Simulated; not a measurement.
# BiW: one candidate of a structure search, part 2 of 2

Aim: relax a trial structure of BiW and see where it ends.

DFT PBE, scalar-relativistic, plane waves, PAW. The steps go on from the part before.

### 4 Final relaxation

The end of the coarse run is made exact in the group found at a tolerance of 0.06 Å and reduced to its primitive cell.

Contents of input.yaml:

```yaml
crystal:
  lattice:
    - [0.0, 3.1723072578, 3.1723072578]
    - [3.1723072578, 0.0, 3.1723072578]
    - [3.1723072578, 3.1723072578, 0.0]
  atoms:
    - { symbol: Bi, position: [0.25, 0.25, 0.25] }
    - { symbol: W, position: [0.0, 0.0, 0.0] }
basis:
  ecutwfc: 420
kpoints:
  mp_grid: { grid: [16, 16, 16] }
hamiltonian:
  xc: pbe
scf:
  occupations: { method: gaussian, width: 0.1 }
output:
  forces: true
  stress: true
  eigenvalues: true
  write_density: true
  write_potential: true
  elf: true
  volumetric_format: npy
relax:
  adjacent_minimum: "off"
  f_tol: 0.01
  max_steps: 80
  cell: { stress_tol: 0.05 }
```

The run is started by

```bash
dft run input.yaml --threads 1 --pin off --max-ram 2560MiB --backend cpu --events-out ev --progress --plain --runs-dir out
```

The log of the run:

```text
Warning: RAYON_NUM_THREADS=1 ignored (pool sized by the plan → 1); use --threads N
Engine: dft, aarch64-unknown-linux-gnu
Pseudopotentials: kind: paw
Pseudopotential: Bi, paw, valence charge 15, recommended cutoff 420 eV (normal), Bi.paw
Pseudopotential: W, paw, valence charge 14, recommended cutoff 420 eV (normal), W.paw
Functional definition: PBE
  parameter kappa = 0.804
  parameter beta = 0.06672455060314922
  exchange = pbe_x(kappa = kappa, mu = beta*pi^2/3)
  correlation = pbe_c(beta = beta)
Crystal: 2 atoms, lattice volume = 63.849 Å³
Basis set: ecut = 420 eV, 1243 PW (Γ), exchange–correlation on 60×60×60 points (8 copies of the dense FFT grid, shifted against one another)
Bands: 19, of which v1, the nominal top of the filled ones, is band 15 counted from 1 (14 counted from 0)
Symmetry: 24 space group operations
Space group: F-43m (ITA 216), of the structure as read, at distance tolerance 4.0e-5 Å
k-points: 145 of 4096 (time reversal used)
Non-local potential: Bi, projectors of the file, l = 0: 2, l = 1: 2, l = 2: 2, l = 3: 2
Non-local potential: W, projectors of the file, l = 0: 3, l = 1: 2, l = 2: 2, l = 3: 1
PAW form: soft (Blöchl's): semilocal exchange-correlation on the pseudo side does not see the compensation charge
PAW one-centre angular grid: Bi, 590 points (default); XC on 64 Gauss nodes
PAW one-centre angular grid: W, 590 points (default); XC on 64 Gauss nodes
Initial density: superposition of atomic densities (neutral atoms: chi_scale 0, normalization atom), corrected by the library's trained network
Initial wavefunctions: pseudopotential atomic-orbital guess
Functional: x = pbe(κ = 0.804, μ = 0.2195149727645171), c = pbe(β = 0.06672455060314922)
SCF iter   1: F=—  HF=-22776.863094 eV  |F-HF|=—  |Δ(HF+E_count)|=         —  Δρ=8.09e-3  dr2=1.76e-2  ethr=1.77e-3  ⟨swp⟩=5.8  Hψ=14203  notcnv=0
preconditioner: auto → LDOS  [metal: Δε(μ)=0.003 eV  Ē_g=5.901 eV  σ=0.100 eV  W_gap=0.02  n_scr=14 (ndim 8)  ℏωp=15.4 eV  f_vac=0.017  D(μ)=9.29/eV (n_scr^D=136)  β→1.0]
SCF iter   2: F=—  HF=-22776.862596 eV  |F-HF|=—  |Δ(HF+E_count)|=   4.98e-4  Δρ=1.84e-3  dr2=3.41e-3  ethr=6.08e-5  ⟨swp⟩=1.0  Hψ=3921  notcnv=0
SCF iter   3: F=—  HF=-22776.862474 eV  |F-HF|=—  |Δ(HF+E_count)|=   1.22e-4  Δρ=9.62e-4  dr2=7.35e-4  ethr=1.18e-5  ⟨swp⟩=2.9  Hψ=4257  notcnv=0
SCF iter   4: F=—  HF=-22776.862511 eV  |F-HF|=—  |Δ(HF+E_count)|=   3.70e-5  Δρ=4.56e-4  dr2=1.37e-4  ethr=2.54e-6  ⟨swp⟩=2.0  Hψ=4055  notcnv=0
SCF iter   5: F=—  HF=-22776.862473 eV  |F-HF|=—  |Δ(HF+E_count)|=   3.75e-5  Δρ=7.62e-5  dr2=5.70e-6  ethr=4.72e-7  ⟨swp⟩=2.0  Hψ=4316  notcnv=0
SCF iter   6: F=—  HF=-22776.862474 eV  |F-HF|=—  |Δ(HF+E_count)|=   2.00e-7  Δρ=1.78e-5  dr2=2.25e-7  ethr=1.97e-8  ⟨swp⟩=2.1  Hψ=3624  notcnv=0
SCF iter   7: F=-22776.862474 eV  HF=-22776.862474 eV  |F-HF|=1.33e-9  |Δ(HF+E_count)|=   1.57e-7  Δρ=3.02e-6  dr2=5.39e-9  ethr=3.45e-10  ⟨swp⟩=10.3  Hψ=20280  notcnv=0
SCF 1 converged in 7 iterations: F = -22776.862474 eV  dr2 = 5.39e-9
relax step   1: F+E_penalty+E_count = -22776.86247375 eV  Δ(F+E_penalty+E_count) = +0.000e0 eV  max|allowed force component| = 2.498e-16 eV/Å  Δτ_max = 0.0000 Å  P = -0.253 GPa  Ω = 63.849 Å³  (7 SCF iters, dr2 threshold 1.00e-7 eV, accepted)
Crystal: 2 atoms, lattice volume = 63.289 Å³
Initial density: handed on by an earlier stage of this run
Initial wavefunctions: those handed on with the density
iter 1 solved again at ethr=5.40e-7 eV; its pass at ethr=3.10e-3 eV (dr2=1.56e-4 eV) is discarded
SCF iter   1: F=—  HF=-22776.862392 eV  |F-HF|=—  |Δ(HF+E_count)|=         —  Δρ=3.35e-4  dr2=1.50e-4  ethr=5.40e-7  ⟨swp⟩=3.0  Hψ=16062  notcnv=0
preconditioner: auto → LDOS  [metal: Δε(μ)=0.003 eV  Ē_g=5.923 eV  σ=0.100 eV  W_gap=0.02  n_scr=14 (ndim 8)  ℏωp=15.5 eV  f_vac=0.014  D(μ)=9.32/eV (n_scr^D=168)  β→1.0]
SCF iter   2: F=—  HF=-22776.862371 eV  |F-HF|=—  |Δ(HF+E_count)|=   2.13e-5  Δρ=1.33e-4  dr2=1.61e-5  ethr=5.18e-7  ⟨swp⟩=2.5  Hψ=3619  notcnv=0
SCF iter   3: F=—  HF=-22776.862372 eV  |F-HF|=—  |Δ(HF+E_count)|=   1.13e-6  Δρ=7.87e-5  dr2=7.26e-6  ethr=5.57e-8  ⟨swp⟩=2.0  Hψ=3982  notcnv=0
SCF iter   4: F=—  HF=-22776.862370 eV  |F-HF|=—  |Δ(HF+E_count)|=   1.72e-6  Δρ=2.70e-5  dr2=5.86e-7  ethr=2.50e-8  ⟨swp⟩=2.1  Hψ=4102  notcnv=0
SCF iter   5: F=-22776.862370 eV  HF=-22776.862370 eV  |F-HF|=1.17e-8  |Δ(HF+E_count)|=   2.48e-8  Δρ=8.72e-6  dr2=4.80e-8  ethr=5.53e-10  ⟨swp⟩=10.9  Hψ=21199  notcnv=0
SCF 2 converged in 5 iterations: F = -22776.862370 eV  dr2 = 4.80e-8
relax step   2: F+E_penalty+E_count = -22776.86237001 eV  Δ(F+E_penalty+E_count) = +1.037e-4 eV  max|allowed force component| = 6.476e-17 eV/Å  Δτ_max = 0.0000 Å  P = +0.379 GPa  Ω = 63.289 Å³  energy of the carried Pulay correction = +1.074e-4 eV  (5 SCF iters, dr2 threshold 1.60e-7 eV, rejected (line search))
Crystal: 2 atoms, lattice volume = 63.623 Å³
iter 1 solved again at ethr=2.02e-7 eV; its pass at ethr=3.10e-3 eV (dr2=5.87e-5 eV) is discarded
SCF iter   1: F=—  HF=-22776.862707 eV  |F-HF|=—  |Δ(HF+E_count)|=         —  Δρ=2.02e-4  dr2=5.45e-5  ethr=2.02e-7  ⟨swp⟩=3.0  Hψ=16384  notcnv=0
preconditioner: auto → LDOS  [metal: Δε(μ)=0.002 eV  Ē_g=5.902 eV  σ=0.100 eV  W_gap=0.01  n_scr=14 (ndim 8)  ℏωp=15.4 eV  f_vac=0.015  D(μ)=9.33/eV (n_scr^D=136)  β→1.0]
SCF iter   2: F=—  HF=-22776.862703 eV  |F-HF|=—  |Δ(HF+E_count)|=   4.45e-6  Δρ=7.79e-5  dr2=5.67e-6  ethr=1.88e-7  ⟨swp⟩=2.3  Hψ=3373  notcnv=0
SCF iter   3: F=—  HF=-22776.862695 eV  |F-HF|=—  |Δ(HF+E_count)|=   7.56e-6  Δρ=4.60e-5  dr2=2.56e-6  ethr=1.95e-8  ⟨swp⟩=2.0  Hψ=3981  notcnv=0
SCF iter   4: F=—  HF=-22776.862698 eV  |F-HF|=—  |Δ(HF+E_count)|=   2.56e-6  Δρ=1.60e-5  dr2=2.05e-7  ethr=8.81e-9  ⟨swp⟩=2.1  Hψ=4133  notcnv=0
SCF iter   5: F=—  HF=-22776.862698 eV  |F-HF|=—  |Δ(HF+E_count)|=   8.56e-9  Δρ=5.39e-6  dr2=1.91e-8  ethr=7.07e-10  ⟨swp⟩=2.0  Hψ=4137  notcnv=0
SCF iter   6: F=—  HF=-22776.862698 eV  |F-HF|=—  |Δ(HF+E_count)|=   3.21e-9  Δρ=1.28e-6  dr2=1.50e-9  ethr=6.59e-11  ⟨swp⟩=3.0  Hψ=4930  notcnv=0
SCF iter   7: F=—  HF=-22776.862698 eV  |F-HF|=—  |Δ(HF+E_count)|=  1.16e-10  Δρ=2.50e-7  dr2=3.61e-11  ethr=5.16e-12  ⟨swp⟩=2.0  Hψ=4759  notcnv=0
SCF iter   8: F=-22776.862698 eV  HF=-22776.862698 eV  |F-HF|=7.28e-12  |Δ(HF+E_count)|=  2.91e-11  Δρ=4.00e-8  dr2=6.76e-13  ethr=1.00e-12  ⟨swp⟩=6.9  Hψ=12934  notcnv=0
SCF 3 converged in 8 iterations: F = -22776.862698 eV  dr2 = 6.76e-13
relax step   3: F+E_penalty+E_count = -22776.86269773 eV  Δ(F+E_penalty+E_count) = -2.240e-4 eV  max|allowed force component| = 2.082e-16 eV/Å  Δτ_max = 0.0000 Å  P = -0.002 GPa  Ω = 63.623 Å³  energy of the carried Pulay correction = +4.316e-5 eV  (8 SCF iters, accepted)
Initial wavefunctions: pseudopotential atomic-orbital guess (no wavefunctions were taken with the density)
iter 1 solved again at ethr=5.46e-9 eV; its pass at ethr=3.10e-3 eV (dr2=1.58e-6 eV) is discarded
SCF iter   1: F=—  HF=-22776.862648 eV  |F-HF|=—  |Δ(HF+E_count)|=         —  Δρ=5.68e-6  dr2=3.39e-9  ethr=5.46e-9  ⟨swp⟩=4.1  Hψ=23520  notcnv=0
preconditioner: auto → LDOS  [metal: Δε(μ)=0.002 eV  Ē_g=5.901 eV  σ=0.100 eV  W_gap=0.01  n_scr=14 (ndim 8)  ℏωp=15.4 eV  f_vac=0.015  D(μ)=9.33/eV (n_scr^D=168)  β→1.0]
SCF iter   2: F=—  HF=-22776.862653 eV  |F-HF|=—  |Δ(HF+E_count)|=   4.94e-6  Δρ=9.05e-7  dr2=3.13e-10  ethr=1.17e-11  ⟨swp⟩=2.3  Hψ=5012  notcnv=0
SCF iter   3: F=—  HF=-22776.862653 eV  |F-HF|=—  |Δ(HF+E_count)|=  1.35e-10  Δρ=2.44e-7  dr2=3.55e-11  ethr=1.08e-12  ⟨swp⟩=2.0  Hψ=4805  notcnv=0
SCF iter   4: F=-22776.862653 eV  HF=-22776.862653 eV  |F-HF|=7.28e-12  |Δ(HF+E_count)|=  7.28e-12  Δρ=4.31e-8  dr2=1.05e-12  ethr=1.00e-12  ⟨swp⟩=7.8  Hψ=14041  notcnv=0
SCF 4 converged in 4 iterations: F = -22776.862653 eV  dr2 = 1.05e-12
relax step   4: F+E_penalty+E_count = -22776.86265310 eV  Δ(F+E_penalty+E_count) = +4.463e-5 eV  max|allowed force component| = 1.712e-16 eV/Å  Δτ_max = 0.0000 Å  P = -0.002 GPa  Ω = 63.623 Å³  stress off target by 1.96e-3 GPa  SCF on the basis re-selected at this cell (its energy is not comparable with the rows above)  (4 SCF iters)
basis re-selected at this cell: Δ(F+E_penalty+E_count) = +4.463e-5 eV, ΔP = +0.000 GPa vs the last step (what re-selecting the basis moved, of the pressure what is left beyond the Pulay correction that the steps carried, after the strain that the cell walked since its last selection, with what the two solves' SCF thresholds leave and, on support functions, any second-order correction that the steps lacked; it is no measure of the basis error at this ecutwfc). This SCF's stress stands 1.96e-3 GPa from its target on what of the cell is left free (relax.cell.stress_tol is 5.00e-2 GPa) and its largest allowed force component is 1.71e-16 eV/Å (relax.f_tol is 1.00e-2 eV/Å): within both
SCF converged after 4 iterations
Free energy (F): -22776.862653 eV
Harris-Foulkes:  -22776.862653 eV  (|F-HF|=7.28e-12)
Internal energy: -22776.815991 eV  (E = F + TS)
E sigma→0 (E₀):  -22776.839322 eV
Entropy (-TS):   -0.046662 eV (-23.331 meV/atom)
Fermi energy:    10.011482 eV
--- Per-component energies (eV) ---
  E_band       = -349.089296
  E_kinetic    = 750.564386
  E_local      = -2875.990620  (includes V_loc(G=0)·N_el)
  E_nonlocal   = 564.403659
  E_hartree    = 1001.244837
  E_xc         = -412.595307
  E_vxc        = -376.022097  (∫ρ·V_xc dr)
  E_paw        = -19228.781016  (= ΣΔE_a)
  E_vpaw       = -414.533727  (= ΣTr[D̂ρ^β])
  E_aug_tail   = -0.000510  (compensation charges beyond the density's cutoff)
  E_ewald      = -2575.661419
  E_smearing   = -0.046662  (= −TS)
  E_closure    = 0.000000  (closes the sum)
  Σ components = -22776.862653   (vs F -22776.862653, Δ=0.00e0)
--- Forces (eV/Å), atoms counted from 1 ---
  atom   1  Bi     0.00000000     0.00000000     0.00000000
  atom   2  W      0.00000000    -0.00000000    -0.00000000
  max |Σ_I F_I| component: 1.57e-16 eV/Å
--- Stress (GPa, compression-positive) ---
       -0.001961      -0.000000      -0.000000
       -0.000000      -0.001961       0.000000
       -0.000000       0.000000      -0.001961
  P = ⅓ Tr σ = -0.0020 GPa (-0.020 kbar)
--- Band table (eV; the first three rows and the last of 145) ---
  k-point 0: bands = ["-63.8776", "-28.1611", "-28.1611", "-28.1611", "-12.3037", "-12.3037", "-12.3037", "-12.2667", "-12.2667", "-1.6373", "7.4071", "7.4071", "7.4071", "9.9331", "9.9331", "11.6702", "15.4575", "15.4575", "15.4575"]
  k-point 1: bands = ["-63.8776", "-28.1613", "-28.1612", "-28.1612", "-12.3045", "-12.3039", "-12.3039", "-12.2664", "-12.2664", "-1.6101", "7.3213", "7.4217", "7.4217", "9.9215", "9.9215", "11.7777", "14.9750", "15.3021", "15.3021"]
  k-point 2: bands = ["-63.8775", "-28.1619", "-28.1612", "-28.1612", "-12.3068", "-12.3042", "-12.3042", "-12.2658", "-12.2658", "-1.5313", "7.0994", "7.4626", "7.4626", "9.8937", "9.8937", "12.0239", "14.1113", "14.9588", "14.9588"]
  k-point 144: bands = ["-63.8774", "-28.1653", "-28.1636", "-28.1619", "-12.3219", "-12.3165", "-12.3075", "-12.2623", "-12.2585", "-0.5229", "6.3131", "6.8512", "8.3919", "9.1863", "9.9781", "10.0917", "10.9276", "11.8735", "17.2486"]
--- Relaxed structure (3 steps of the walk, 2 accepted, 1 SCFs on fresh bases) ---
  F+E_penalty+E_count = -22776.86265310 eV   max|allowed force component| = 1.712e-16 eV/Å   (the final SCF, on the basis selected at the relaxed cell)
  cell:  # Å, volume = 63.6234 Å³
    - [1.4267041692107653e-33, 3.168562123903014, 3.168562123903014]
    - [3.168562123903014, 2.6495934571057068e-33, 3.168562123903014]
    - [3.168562123903014, 3.168562123903014, 2.445778575789883e-33]
  atoms:
    - { symbol: Bi, position: [0.25, 0.25, 0.25] }
    - { symbol: W, position: [-4.654487004896454e-34, 1.011845001064446e-34, 4.654487004896454e-34] }
```

Run time: 92 s. Hardware: 1 thread of Arm Neoverse V1, shared host; peak memory 0.49 GiB.

Relaxation path:

```csv
step,E - E(step 1) (eV/cell),largest force component (eV/Å),pressure (GPa),volume (Å³)
1,0.0000,0.0000,-0.25,63.85
2,0.0001,0.0000,0.38,63.29
3,-0.0002,0.0000,0.00,63.62
4,-0.0002,0.0000,0.00,63.62
```

Step 1 is the start. Step 4 repeats the geometry before it on a plane-wave basis chosen anew for that cell, so its energy need not be comparable with the rows above. Step 2 was tried and not accepted.

Lengths and angles in the start's conventional setting:

|  | before | after | change |
| --- | --- | --- | --- |
| a (Å) | 6.345 | 6.337 | -0.1 % |
| b (Å) | 6.345 | 6.337 | -0.1 % |
| c (Å) | 6.345 | 6.337 | -0.1 % |
| volume (Å³/atom) | 31.92 | 31.81 | -0.4 % |
| shortest distance (Å) | 2.747 | 2.744 | -0.1 % |
| space group (0.01 Å) | F-43m | F-43m | same |

Forces and stress were held to the start's 24 operations: a distortion of lower symmetry was not tested.

The maps below are laid out on this run's own conventional cell (a, b, c = 6.337, 6.337, 6.337 Å).

Density in a lattice plane of the grid's cell (edges 6.34 and 6.34 Å, at 0.000 of the third edge), which holds W.

Ten even steps from '0' (0.02 e/Å³) to '9' (5.02 e/Å³):
```
996200000000000000000269
653100000000000000000135
110000000000000000000001
000000000000000000000000
000000000000000000000000
000000000000000000000000
000000000001110000000000
000000000135653100000000
000000000269996200000000
000000001389798310000000
000000000269996200000000
000000000135653100000000
000000000001110000000000
000000000000000000000000
000000000000000000000000
000000000000000000000000
110000000000000000000001
653100000000000000000135
996200000000000000000269
798310000000000000001389
```
Columns run along the first of these edges and rows up along the second, over one cell in 24 and 20 even steps from the bottom left corner. Atoms in the plane (fractional): W at (0.00, 0.00), W at (0.50, 0.50).

ELF in the same plane.

Ten even steps from ' ' (0.00) to '@' (0.69):
```
++%%@@**------::....          ....::------##@@%%
@@@@##==--====--::....      ....::--====--==##@@
++==----==++++==--::::......::::--==++++==----==
------==++**++++====--::::::--====++++**++==----
----====++++++++++====------====++++++++++====--
::::--====++++**++==----------==++**++++====--::
....::::--==++++==----==++==----==++++==--::::..
    ....::--====--==##@@@@@@##==--====--::....  
      ....::------**@@%%++%%@@##------::....    
        ..::----==%%@@==  ==@@%%==----::..      
      ....::------##@@%%++%%@@**------::....    
    ....::--====--==##@@@@@@##==--====--::....  
....::::--==++++==----==++==----==++++==--::::..
::::--====++++**++==----------==++**++++====--::
----====++++++++++====------====++++++++++====--
------==++**++++====--::::::--====++++**++==----
++==----==++++==--::::......::::--==++++==----==
@@@@##==--====--::....      ....::--====--==##@@
++%%@@##------::....          ....::------**@@%%
  ==@@%%==----::..              ..::----==%%@@==
```
Columns run along the first of these edges and rows up along the second, over one cell in 24 and 20 even steps from the bottom left corner. Atoms in the plane (fractional): W at (0.00, 0.00), W at (0.50, 0.50).

Both are smooth fields of the valence electrons: close to the nuclei they are not physical.

Outside the cores ELF peaks at 0.52 on the W–Bi line, 1.4 Å from W.

### 5 Summary of results

What follows sums up all 2 parts. Changes of volume or cell count from the first structure of part 1.

| quantity | value |
| --- | --- |
| symmetry at the end (tolerance 0.05 Å) | space group F-43m (No. 216) |
| conventional cell | a = 6.337 Å, b = 6.337 Å, c = 6.337 Å, α = 90.00°, β = 90.00°, γ = 90.00° |
| volume | 31.81 Å³/atom |
| energy over the elements | +2.27 eV/atom |
| gap on the mesh | none (metal) |

**Reading.** The space group F-43m (No. 216) is kept, and the volume per atom grows by 14.0 % from the first guess. With a positive formation energy it can't be a ground state. No finished test with a distortion of lower symmetry is shown, so the end may be a saddle point. The runs treat Bi, W without spin-orbit coupling.
